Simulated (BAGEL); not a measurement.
**CS (carbon monosulfide) at HF/cc-pVTZ (density fitting with qzvpp-jkfit)**

Aim: the electronic atomisation energy of CS (carbon monosulfide) at HF/cc-pVTZ (density fitting with qzvpp-jkfit), from 3 runs. 

The calculation is run with BAGEL 1.2.2.

16 further runs of the same task are left out: 1 that didn't finish, 15 set aside as unsound or not needed.

**Measured values to compare with.**

NIST CCCBDB quotes, for the gas: dipole moment 1.98 D.

The results are compared with them further down.

## 1. Starting point

CS has 2 atoms, charge 0, and is taken as a singlet. SMILES: `[C-]#[S+]`. The bond length is the measured one.

Bond lengths: C1–S2 1.535 Å.

## 2. A single-point energy at HF/cc-pVTZ (density fitting with qzvpp-jkfit)

File input.json:

```json
{ "bagel": [

{
  "title": "molecule",
  "basis": "cc-pvtz.json",
  "df_basis": "qzvpp-jkfit",
  "angstrom": true,
  "geometry": [
    { "atom": "C", "xyz": [       0.000000,       0.000000,       0.000000 ] },
    { "atom": "S", "xyz": [       0.000000,       0.000000,       1.534941 ] }
  ]
},

{ "title": "hf" },

{ "title": "print", "file": "orbitals.molden", "orbitals": true }

]}
```

The basis set cc-pVTZ is read from a file made from the Basis Set Exchange's data (not shown).

On the command line:

```
$ BAGEL_NUM_THREADS=1 BAGEL input.json > input.out
```

Output:

```text
* using 1 threads per process

  ===============================================================
  ===============================================================

  *** Geometry ***

  { "atom" : "C", "xyz" : [      0.000000,      0.000000,      0.000000 ] },
  { "atom" : "S", "xyz" : [      0.000000,      0.000000,      2.900618 ] },

  Number of auxiliary basis functions:      203

  Since a DF basis is specified, we compute 2- and 3-index integrals:
    o Being stored without compression. Storage requirement is 0.007 GB

  Number of basis functions:       64
  Number of electrons      :       22

    * METHOD: MOLECULE                             0.07

  *** RHF ***

  === Nuclear Repulsion ===
    33.0963940792

      * DIIS with orbital gradients will be used.

  === RHF iteration (cc-pvtz.json) ===
      0       -435.32642641          0.00924710           0.01
      1       -435.34508325          0.00590207           0.01
      2       -435.35141899          0.00188582           0.01
      3       -435.35247535          0.00057301           0.01
      4       -435.35261182          0.00017250           0.01
      5       -435.35263095          0.00003665           0.01
      6       -435.35263157          0.00000609           0.01
      7       -435.35263159          0.00000083           0.01
      8       -435.35263159          0.00000030           0.01
      9       -435.35263159          0.00000006           0.01
     10       -435.35263159          0.00000002           0.01
     11       -435.35263159          0.00000001           0.01
    * SCF iteration converged.

    * Permanent dipole moment:
           (   -0.000000,    -0.000000,    -0.612886) a.u.

    * METHOD: HF                                   0.20

    * METHOD: PRINT                                0.02

  ===============================================================
```

It took 0.44 s on 1 thread of Arm Neoverse N1, shared host.

## 3. The C atom, same level

File hf.json:

```json
{ "bagel": [

{
  "title": "molecule",
  "basis": "cc-pvtz.json",
  "df_basis": "qzvpp-jkfit",
  "angstrom": "true",
  "geometry": [
    { "atom": "C", "xyz": [       0.000000,       0.000000,       0.000000 ] }
  ]
},

{
  "title": "uhf",
  "nopen": 2
},

{
  "title": "print",
  "file": "orbitals.molden",
  "orbitals": "true"
}

]}
```

The basis set cc-pVTZ is read from a file made from the Basis Set Exchange's data (not shown).

On the command line:

```
$ BAGEL_NUM_THREADS=1 BAGEL hf.json > hf.out
```

Output:

```text
* using 1 threads per process

  ===============================================================
  ===============================================================

  *** Geometry ***

  { "atom" : "C", "xyz" : [      0.000000,      0.000000,      0.000000 ] },

  Number of auxiliary basis functions:       75

  Since a DF basis is specified, we compute 2- and 3-index integrals:
    o Being stored without compression. Storage requirement is 0.001 GB

  Number of basis functions:       30
  Number of electrons      :        6

    * METHOD: MOLECULE                             0.02

  *** Open-shell HF ***

  === Nuclear Repulsion ===
     0.0000000000

      * DIIS with orbital gradients will be used.

  === UHF iteration (cc-pvtz.json) ===
      0        -37.66365639          0.01060055           0.00
      1        -37.68737406          0.00492003           0.00
      2        -37.69070687          0.00195714           0.00
      3        -37.69154671          0.00017788           0.00
      4        -37.69156805          0.00002924           0.00
      5        -37.69156970          0.00000629           0.00
      6        -37.69156976          0.00000043           0.00
      7        -37.69156976          0.00000002           0.00
      8        -37.69156976          0.00000001           0.00
    * SCF iteration converged.

    * S^2 (UHF) is 2.0090

    * Permanent dipole moment:
           (   -0.000000,     0.000000,     0.000000) a.u.

    * METHOD: UHF                                  0.04

    * METHOD: PRINT                                0.00

  ===============================================================
```

Run time: 0.22 s. Hardware: 1 thread of Arm Neoverse N1, shared host.

## 4. The S atom at the same level

File calc.json:

```json
{ "bagel" : [

{
  "title" : "molecule",
  "basis" : "cc-pvtz.json",
  "df_basis" : "qzvpp-jkfit",
  "angstrom" : "true",
  "geometry" : [
    { "atom" : "S", "xyz" : [       0.000000,       0.000000,       0.000000 ] }
  ]
},

{
  "title" : "uhf",
  "nopen" : 2
},

{
  "title" : "print",
  "file" : "orbitals.molden",
  "orbitals" : "true"
}

]}
```

The basis set cc-pVTZ is read from a file made from the Basis Set Exchange's data (not shown).

On the command line:

```
$ BAGEL_NUM_THREADS=1 BAGEL calc.json > calc.out
```

Output:

```text
* using 1 threads per process

  ===============================================================
  ===============================================================

  *** Geometry ***

  { "atom" : "S", "xyz" : [      0.000000,      0.000000,      0.000000 ] },

  Number of auxiliary basis functions:      128

  Since a DF basis is specified, we compute 2- and 3-index integrals:
    o Being stored without compression. Storage requirement is 0.001 GB

  Number of basis functions:       34
  Number of electrons      :       16

    * METHOD: MOLECULE                             0.03

  *** Open-shell HF ***

  === Nuclear Repulsion ===
     0.0000000000

      * DIIS with orbital gradients will be used.

  === UHF iteration (cc-pvtz.json) ===
      0       -397.49702958          0.00986799           0.00
      1       -397.50775996          0.00229714           0.00
      2       -397.50904370          0.00078382           0.00
      3       -397.50927067          0.00020420           0.00
      4       -397.50928429          0.00004552           0.00
      5       -397.50928473          0.00000497           0.00
      6       -397.50928473          0.00000059           0.00
      7       -397.50928473          0.00000014           0.00
      8       -397.50928473          0.00000001           0.00
      9       -397.50928473          0.00000001           0.00
    * SCF iteration converged.

    * S^2 (UHF) is 2.0116

    * Permanent dipole moment:
           (    0.000000,    -0.000000,    -0.000000) a.u.

    * METHOD: UHF                                  0.07

    * METHOD: PRINT                                0.01

  ===============================================================
```

Wall time 0.26 s (1 thread of Arm Neoverse N1, shared host).

## 5. What came out

At HF/cc-pVTZ (density fitting with qzvpp-jkfit):

| quantity | value |
| --- | --- |
| molecule: total energy | -435.35263 Eh |
| molecule: dipole moment | 1.56 D |
| molecule: HOMO energy | -12.57 eV |
| molecule: LUMO energy | 1.67 eV |
| molecule: HOMO–LUMO gap | 14.24 eV |
| C atom: total energy | -37.69157 Eh |
| C atom: dipole moment | 0.00 D |
| C atom: ⟨S²⟩ | 2.009 |
| S atom: total energy | -397.50928 Eh |
| S atom: dipole moment | 0.00 D |
| S atom: ⟨S²⟩ | 2.012 |
| electronic atomisation energy | 4.130 eV |

Taking the molecule apart into free atoms costs 4.13 eV (95 kcal/mol), before zero-point energy and without spin-orbit coupling. Hartree–Fock lacks the correlation of the bonding pairs, which as a rule makes this value much too low; in minimal bases other errors can mask that. At HF/cc-pVTZ: Experiment gives 1.98 D for the dipole moment (NIST CCCBDB), so the computed value is 0.42 D (21 %) too low.
